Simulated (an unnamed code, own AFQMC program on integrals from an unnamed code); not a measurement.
# AlGe+ (singlet): AFQMC on the coupled-cluster ladder, cc-pVDZ, part 2 of 3

Earlier steps stand in the parts before.

**15. PBE (unrestricted)**

in.yaml reads:

```yaml
crystal:
  periodic: [false, false, false]
  atoms:
    - {symbol: Ge, position_ang: [0.000000, 0.000000, 0.000000]}
    - {symbol: Al, position_ang: [0.000000, 0.000000, 3.129900]}
basis:
  gaussian: {orbitals: def2-TZVP}
total_charge: 1
magnetization: {spin_polarized: true, initial_magnetization: 0}
hamiltonian: {xc: {name: PBE}}
output: {orbitals: {seedname: orbitals}}
```

The run is started by

```bash
dft run in.yaml --threads 1 --pin off --events-out ev --progress --plain --max-ram 1843MiB
```

Standard output, cut to the lines that bear on the results:

```text
Functional definition: PBE
  name "PBE"
  cite "Perdew, Burke & Ernzerhof, Phys. Rev. Lett. 77, 3865 (1996) doi:10.1103/PhysRevLett.77.3865"
  parent pbe
[...]
617 factors; their error is unknown
[...]
mean field -63093.57051937 eV, -2318.6459502287 hartree, gradient 8.6e-6 eV, S^2 0.909674; 17 other end points of the search recorded, 0 dependent functions left out
reference -63093.57055086 eV, -2318.6459513858 hartree; 22, 22 occupied and 63, 63 virtual orbitals, 617 factors
Total energy: -63093.57055086 eV, -2318.6459513858 hartree
```

Run time: 18 s. Hardware: 1 thread of Arm Neoverse V2, shared host.

From the report: ⟨S²⟩ of the determinant 0.910 (pure singlet: 0.00). The determinant is far from a pure spin state, so its energy mixes those of several spin states (harmless only where they are near-degenerate, as at dissociation).

**16. r2SCAN (unrestricted)**

in.yaml: that of step 15 with these lines changed.

```diff
@@ -9,3 +9,2 @@
 magnetization: {spin_polarized: true, initial_magnetization: 0}
-hamiltonian: {xc: {name: PBE}}
-output: {orbitals: {seedname: orbitals}}
+hamiltonian: {xc: {name: r2SCAN}}
```

Launched as before.

Standard output, cut to the lines that bear on the results:

```text
Functional definition: r2SCAN
  name "r2SCAN"
  cite "Furness, Kaplan, Ning, Perdew & Sun, J. Phys. Chem. Lett. 11, 8208 (2020) doi:10.1021/acs.jpclett.0c02405"
  cite "Furness, Kaplan, Ning, Perdew & Sun, J. Phys. Chem. Lett. 11, 9248 (2020) doi:10.1021/acs.jpclett.0c03077"
  parent r2scan
[...]
617 factors; their error is unknown
[...]
mean field -63104.41173179 eV, -2319.0443574369 hartree, gradient 2.8e-6 eV, S^2 0.966835; 17 other end points of the search recorded, 0 dependent functions left out
reference -63104.41174475 eV, -2319.0443579131 hartree; 22, 22 occupied and 63, 63 virtual orbitals, 617 factors
Total energy: -63104.41174475 eV, -2319.0443579131 hartree
```

Run time: 48 s. Hardware: 1 thread of Arm Neoverse V2, shared host.

From the report: ⟨S²⟩ of the determinant 0.967 (pure singlet: 0.00). The determinant is far from a pure spin state, so its energy mixes those of several spin states (harmless only where they are near-degenerate, as at dissociation).

**17. PBE0 (unrestricted)**

in.yaml: that of step 16 with these lines changed.

```diff
@@ -9,2 +9,3 @@
 magnetization: {spin_polarized: true, initial_magnetization: 0}
-hamiltonian: {xc: {name: r2SCAN}}
+hamiltonian: {xc: {name: PBE0}}
+output: {orbitals: {seedname: orbitals}}
```

Same command.

Standard output, cut to the lines that bear on the results:

```text
Functional definition: PBE0
  name "PBE0"
  cite "Adamo & Barone, J. Chem. Phys. 110, 6158 (1999) doi:10.1063/1.478522"
  cite "Perdew, Burke & Ernzerhof, Phys. Rev. Lett. 77, 3865 (1996) doi:10.1103/PhysRevLett.77.3865"
  parent pbe
[...]
680 factors; their error is unknown
[...]
mean field -63095.44221940 eV, -2318.7147339360 hartree, gradient 2.6e-6 eV, S^2 0.911021; 9 other end points of the search recorded, 0 dependent functions left out
reference -63095.44224309 eV, -2318.7147348068 hartree; 22, 22 occupied and 63, 63 virtual orbitals, 680 factors
Total energy: -63095.44224309 eV, -2318.7147348068 hartree
```

Run time: 14 s. Hardware: 1 thread of Arm Neoverse V2, shared host; peak memory 0.25 GiB.

From the report: ⟨S²⟩ of the determinant 0.911 (pure singlet: 0.00). The determinant is far from a pure spin state, so its energy mixes those of several spin states (harmless only where they are near-degenerate, as at dissociation).

**18. B3LYP (unrestricted)**

in.yaml: that of step 17 with these lines changed.

```diff
@@ -9,3 +9,2 @@
 magnetization: {spin_polarized: true, initial_magnetization: 0}
-hamiltonian: {xc: {name: PBE0}}
-output: {orbitals: {seedname: orbitals}}
+hamiltonian: {xc: {name: B3LYP}}
```

Launched as before.

Standard output, cut to the lines that bear on the results:

```text
Functional definition: B3LYP
  name "B3LYP"
  cite "Stephens, Devlin, Chabalowski & Frisch, J. Phys. Chem. 98, 11623 (1994) doi:10.1021/j100096a001"
  cite "Becke, Phys. Rev. A 38, 3098 (1988) doi:10.1103/PhysRevA.38.3098"
  cite "Lee, Yang & Parr, Phys. Rev. B 37, 785 (1988) doi:10.1103/PhysRevB.37.785"
  cite "Vosko, Wilk & Nusair, Can. J. Phys. 58, 1200 (1980) doi:10.1139/p80-159"
[...]
648 factors; their error is unknown
[...]
mean field -63107.70497876 eV, -2319.1653820308 hartree, gradient 6.3e-6 eV, S^2 0.892455; 16 other end points of the search recorded, 0 dependent functions left out
reference -63107.70517267 eV, -2319.1653891566 hartree; 22, 22 occupied and 63, 63 virtual orbitals, 648 factors
Total energy: -63107.70517267 eV, -2319.1653891566 hartree
```

It took 21 s on 1 thread of Arm Neoverse V2, shared host; peak memory 0.25 GiB.

From the report: ⟨S²⟩ of the determinant 0.892 (pure singlet: 0.00). The determinant is far from a pure spin state, so its energy mixes those of several spin states (harmless only where they are near-degenerate, as at dissociation).

**19. wB97M-V (unrestricted)**

in.yaml: that of step 18 with these lines changed.

```diff
@@ -9,2 +9,3 @@
 magnetization: {spin_polarized: true, initial_magnetization: 0}
-hamiltonian: {xc: {name: B3LYP}}
+hamiltonian: {xc: {name: wB97M-V}}
+output: {orbitals: {seedname: orbitals}}
```

Same command.

Standard output, cut to the lines that bear on the results:

```text
Functional definition: wB97M-V
  name "wB97M-V"
  cite "Mardirossian & Head-Gordon, J. Chem. Phys. 144, 214110 (2016) doi:10.1063/1.4952647"
  cite "Becke, J. Chem. Phys. 107, 8554 (1997) doi:10.1063/1.475007"
  cite "Vydrov & Van Voorhis, J. Chem. Phys. 133, 244103 (2010) doi:10.1063/1.3521275"
  # Of w^i u^j: cxij and so on, Table III.
[...]
  gx(w, u) = 1 - cx + cx01*u + cx10*w
[...]
      + integral(e_c_pw_mod_opposite_spin*gos(b97_w_opposite, b97_u_opposite)) + vv10(b, c)
645 factors; their error is unknown
127 factors; integrals over basis functions are off by at most 1.0e-4 eV
[...]
mean field -63102.42539992 eV, -2318.9713610871 hartree, gradient 6.1e-6 eV, S^2 0.864323; 7 other end points of the search recorded, 0 dependent functions left out
reference -63102.42543480 eV, -2318.9713623688 hartree; 22, 22 occupied and 63, 63 virtual orbitals, 645 factors
Total energy: -63102.42543480 eV, -2318.9713623688 hartree
```

Wall time 34 s (1 thread of Arm Neoverse V2, shared host); peak memory 0.32 GiB.

From the report: ⟨S²⟩ of the determinant 0.864 (pure singlet: 0.00). The determinant is far from a pure spin state, so its energy mixes those of several spin states (harmless only where they are near-degenerate, as at dissociation).

**20. B2PLYP (unrestricted)**

in.yaml: that of step 19 with these lines changed.

```diff
@@ -9,3 +9,3 @@
 magnetization: {spin_polarized: true, initial_magnetization: 0}
-hamiltonian: {xc: {name: wB97M-V}}
-output: {orbitals: {seedname: orbitals}}
+hamiltonian: {xc: {name: B2PLYP}}
+correlation: {electrons: outside_noble_gas}
```

Launched as before.

Standard output, cut to the lines that bear on the results:

```text
Functional definition: B2PLYP
  name "B2PLYP"
  cite "Grimme, J. Chem. Phys. 124, 034108 (2006) doi:10.1063/1.2148954"
  cite "Becke, Phys. Rev. A 38, 3098 (1988) doi:10.1103/PhysRevA.38.3098"
  cite "Lee, Yang & Parr, Phys. Rev. B 37, 785 (1988) doi:10.1103/PhysRevB.37.785"
[...]
552 factors; integrals over basis functions are off by at most 7.6e-4 eV
[...]
mean field -63090.63622006 eV, -2318.5381167182 hartree, gradient 1.1e-6 eV, S^2 1.029276; 9 other end points of the search recorded, 0 dependent functions left out
19 core orbitals not correlated: weight in the atoms' cores, before any rotation towards them, 1.000 or more for the frozen orbitals, at most 0.000 for the correlated occupied ones
reference -63090.63634315 eV, -2318.5381212415 hartree; 3, 3 occupied and 63, 63 virtual orbitals, 552 factors
second order -2.88557138 eV of doubles, -0.00000000 eV of singles
Total energy: -63091.41544742 eV, -2318.5667527954 hartree
```

Run time: 23 s. Hardware: 1 thread of Arm Neoverse V2, shared host.

From the report: ⟨S²⟩ of the determinant 1.029 (pure singlet: 0.00). The determinant is far from a pure spin state, so its energy mixes those of several spin states (harmless only where they are near-degenerate, as at dissociation).

**21. Phaseless AFQMC, CISD trial on RHF**

It reads the integrals that the CCSD(T) run on this determinant wrote.

The run is started by

```bash
afqmc ham --method phaseless --trial cisd --walkers 190 --populations 1 --least-time 40 --time-step 0.005 --steps-per-block 50 --equilibration-blocks 28 --max-blocks 300 --target-error 0.00029 --factor-cut 1e-05 --seed 1399 --release-times 0.24,0.51,0.99,1.62,2.4 --release-step 0.03 --release-every 4 --taylor-order 6
```

Standard output:

```text
orbitals 26  electrons 3 3  factors 172 of 511
reference energy -2316.94513176 Eh
CCSD correlation -0.11757211 Eh in 14 cycles, weight of the determinant in the CISD state 0.8475
energy of the start -2317.062704 Eh
 block  time / (1/Eh)  mean weight  energy / Eh
     1     0.250  1.0002  -2317.061501
     2     0.500  0.9995  -2317.061245
     3     0.750  1.0000  -2317.061307
     4     1.000  1.0000  -2317.061541
     5     1.250  0.9998  -2317.061962
     6     1.500  0.9996  -2317.062869
     7     1.750  1.0005  -2317.063667
     8     2.000  0.9997  -2317.064061
     9     2.250  0.9997  -2317.064111
    10     2.500  0.9998  -2317.063849
    13     3.250  0.9994  -2317.066463
    17     4.250  1.0002  -2317.063728
    21     5.250  0.9996  -2317.064648
    25     6.250  0.9998  -2317.066799
    29     7.250  0.9999  -2317.066955
    33     8.250  1.0008  -2317.064100
    37     9.250  1.0000  -2317.066991
    41    10.250  1.0001  -2317.067113
    45    11.250  1.0000  -2317.063654
    49    12.250  0.9991  -2317.066080
    53    13.250  1.0003  -2317.065137
    57    14.250  0.9998  -2317.065468
    61    15.250  0.9996  -2317.065568
    65    16.250  0.9997  -2317.066146
    69    17.250  1.0000  -2317.067224
    73    18.250  1.0000  -2317.066269
    77    19.250  0.9994  -2317.067188
    81    20.250  1.0000  -2317.064399
    85    21.250  1.0002  -2317.067169
    89    22.250  1.0002  -2317.069184
    93    23.250  1.0006  -2317.066946
    97    24.250  1.0001  -2317.067185
   101    25.250  1.0005  -2317.066700
   105    26.250  1.0006  -2317.069494
   109    27.250  0.9998  -2317.065976
   113    28.250  1.0002  -2317.070787
   117    29.250  1.0009  -2317.066915
   121    30.250  0.9955  -2317.064877
   125    31.250  1.0005  -2317.063898
   129    32.250  1.0004  -2317.068717
   133    33.250  0.9998  -2317.067211
   137    34.250  1.0008  -2317.065342
   141    35.250  0.9999  -2317.066722
   145    36.250  0.9998  -2317.065136
   149    37.250  1.0001  -2317.065155
   153    38.250  0.9999  -2317.061592
   157    39.250  1.0001  -2317.066136
   161    40.250  1.0008  -2317.067922
   165    41.250  0.9996  -2317.068315
   169    42.250  0.9995  -2317.067183
   173    43.250  1.0000  -2317.065843
   177    44.250  1.0006  -2317.066948
   181    45.250  0.9995  -2317.068276
   185    46.250  1.0002  -2317.065670
blocks merged  error / Eh  count
     1  0.000139  160
     2  0.000179  80
     4  0.000230  40
     8  0.000269  20
    16  0.000295  10
released: time / (1/Eh)  energy / Eh  error  mean overlap
  0.24  -2317.066383  0.000325  1.0067
  0.51  -2317.066602  0.000334  1.0099
  0.99  -2317.066436  0.000284  1.0191
  1.62  -2317.066695  0.000279  1.0157
  2.40  -2317.066745  0.000368  1.0223
energy -2317.066593 +/- 0.000269 Eh
```

Energy -63050.5940 ± 0.0073 eV. Caveats: constraint bias not in the error.

**22. Phaseless AFQMC, single-determinant trial on RHF**

It reads the integrals that the CCSD(T) run on this determinant wrote.

The run is started by

```bash
afqmc ham --method phaseless --trial hf --walkers 380 --populations 1 --least-time 40 --time-step 0.005 --steps-per-block 20 --equilibration-blocks 112 --max-blocks 600 --target-error 0.00087 --factor-cut 1e-05 --seed 6868 --taylor-order 6
```

Standard output:

```text
orbitals 26  electrons 3 3  factors 172 of 511
reference energy -2316.94513176 Eh
CCSD correlation -0.11757211 Eh in 14 cycles, weight of the determinant in the CISD state 0.8475
energy of the start -2316.945132 Eh
 block  time / (1/Eh)  mean weight  energy / Eh
     1     0.100  1.0004  -2316.956348
     2     0.200  1.0000  -2316.966088
     3     0.300  0.9999  -2316.973884
     4     0.400  1.0006  -2316.980819
     5     0.500  0.9999  -2316.988286
     6     0.600  1.0002  -2316.994463
     7     0.700  1.0004  -2317.000732
     8     0.800  1.0002  -2317.004219
     9     0.900  1.0004  -2317.010785
    10     1.000  1.0004  -2317.014415
    18     1.800  1.0001  -2317.035360
    35     3.500  0.9999  -2317.056625
    52     5.200  0.9996  -2317.065003
    69     6.900  1.0000  -2317.071289
    86     8.600  1.0004  -2317.058005
   103    10.300  1.0005  -2317.067273
   120    12.000  1.0002  -2317.060545
   137    13.700  1.0001  -2317.070589
   154    15.400  1.0002  -2317.060034
   171    17.100  0.9998  -2317.061749
   188    18.800  0.9996  -2317.059701
   205    20.500  1.0000  -2317.068621
   222    22.200  1.0001  -2317.065200
   239    23.900  0.9997  -2317.070368
   256    25.600  0.9999  -2317.069799
   273    27.300  1.0001  -2317.074824
   290    29.000  0.9994  -2317.071343
   307    30.700  0.9998  -2317.060311
   324    32.400  1.0003  -2317.067516
   341    34.100  1.0003  -2317.063728
   358    35.800  1.0007  -2317.059204
   375    37.500  0.9993  -2317.063560
   392    39.200  0.9999  -2317.064691
   409    40.900  1.0005  -2317.090523
   426    42.600  0.9994  -2317.079458
   443    44.300  0.9992  -2317.072011
   460    46.000  0.9995  -2317.066585
   477    47.700  1.0000  -2317.055110
   494    49.400  0.9998  -2317.071636
   511    51.100  1.0003  -2317.070015
   528    52.800  1.0009  -2317.058964
   545    54.500  1.0000  -2317.056949
   562    56.200  0.9999  -2317.056175
   579    57.900  0.9998  -2317.074999
   596    59.600  1.0002  -2317.070330
   613    61.300  1.0001  -2317.061688
   630    63.000  0.9992  -2317.069603
   647    64.700  1.0001  -2317.076956
   664    66.400  0.9999  -2317.073313
   681    68.100  0.9992  -2317.062658
   698    69.800  0.9991  -2317.070990
blocks merged  error / Eh  count
     1  0.000334  600
     2  0.000440  300
     4  0.000565  150
     8  0.000726  75
    16  0.000923  37
    32  0.001215  18
    64  0.001247  9
energy -2317.067614 +/- 0.001215 Eh
```

Hardware: 1 thread of Arm Neoverse V2, shared host.

Energy -63050.6218 ± 0.0331 eV. The run doesn't count as converged. Caveats: constraint bias not in the error; error not settled.

**23. Free-projection AFQMC, CISD trial on RHF**

It reads the integrals that the CCSD(T) run on this determinant wrote.

The run is started by

```bash
afqmc ham --method free --trial cisd --walkers 190 --time-step 0.03 --max-blocks 80 --target-error 0.00029 --factor-cut 1e-05 --seed 6317 --times 0,0.3,0.6,1.2,1.8,2.4,3.6,4.8,6 --taylor-order 8
```

Standard output:

```text
orbitals 26  electrons 3 3  factors 172 of 511
reference energy -2316.94513176 Eh
CCSD correlation -0.11757211 Eh in 14 cycles, weight of the determinant in the CISD state 0.8475
repeat  energy at the last time / Eh  error
    10  -2317.066895  0.000463
    20  -2317.067080  0.000358
    30  -2317.066845  0.000294
time / (1/Eh)  energy / Eh  error  mean overlap
  0.00  -2317.062928  0.000138  1.1831
  0.30  -2317.064252  0.000150  1.1822
  0.60  -2317.065121  0.000155  1.1740
  1.20  -2317.065977  0.000149  1.1663
  1.80  -2317.066281  0.000159  1.1684
  2.40  -2317.066546  0.000134  1.1686
  3.60  -2317.066752  0.000209  1.1718
  4.80  -2317.066440  0.000235  1.1963
  6.00  -2317.066823  0.000284  1.1967
energy -2317.066823 +/- 0.000284 Eh
```

Energy -63050.6003 ± 0.0077 eV. Caveats: remainder of the start not in the error.

**24. UHF**

in.yaml reads:

```yaml
crystal:
  periodic: [false, false, false]
  atoms:
    - {symbol: Ge, position_ang: [0.000000, 0.000000, 0.000000]}
    - {symbol: Al, position_ang: [0.000000, 0.000000, 3.129900]}
basis:
  gaussian: {orbitals: cc-pVDZ}
total_charge: 1
magnetization: {spin_polarized: true, initial_magnetization: 0}
hamiltonian: {xc: hf}
output: {orbitals: {seedname: orbitals}}
```

The run is started by

```bash
dft run in.yaml --threads 1 --pin off --events-out ev --progress --plain --max-ram 1843MiB
```

Standard output, cut to the lines that bear on the results:

```text
Functional definition: HF
  name "HF"
  cite "Fock, Z. Phys. 61, 126 (1930) doi:10.1007/BF01340294"
  parent pbe
[...]
511 factors; integrals over basis functions are off by at most 9.9e-4 eV
[...]
mean field -63048.03756692 eV, -2316.9726450894 hartree, gradient 2.9e-6 eV, S^2 1.073940; 8 other end points of the search recorded, 0 dependent functions left out
reference -63048.03756692 eV, -2316.9726450894 hartree; 22, 22 occupied and 23, 23 virtual orbitals, 511 factors
Total energy: -63048.03756692 eV, -2316.9726450894 hartree
```

Run time: 2.6 s. Hardware: 1 thread of Arm Neoverse V2, shared host.

From the report: ⟨S²⟩ of the determinant 1.074 (pure singlet: 0.00). The determinant is far from a pure spin state, so its energy mixes those of several spin states (harmless only where they are near-degenerate, as at dissociation).

(Continued in part 3 of 3.)
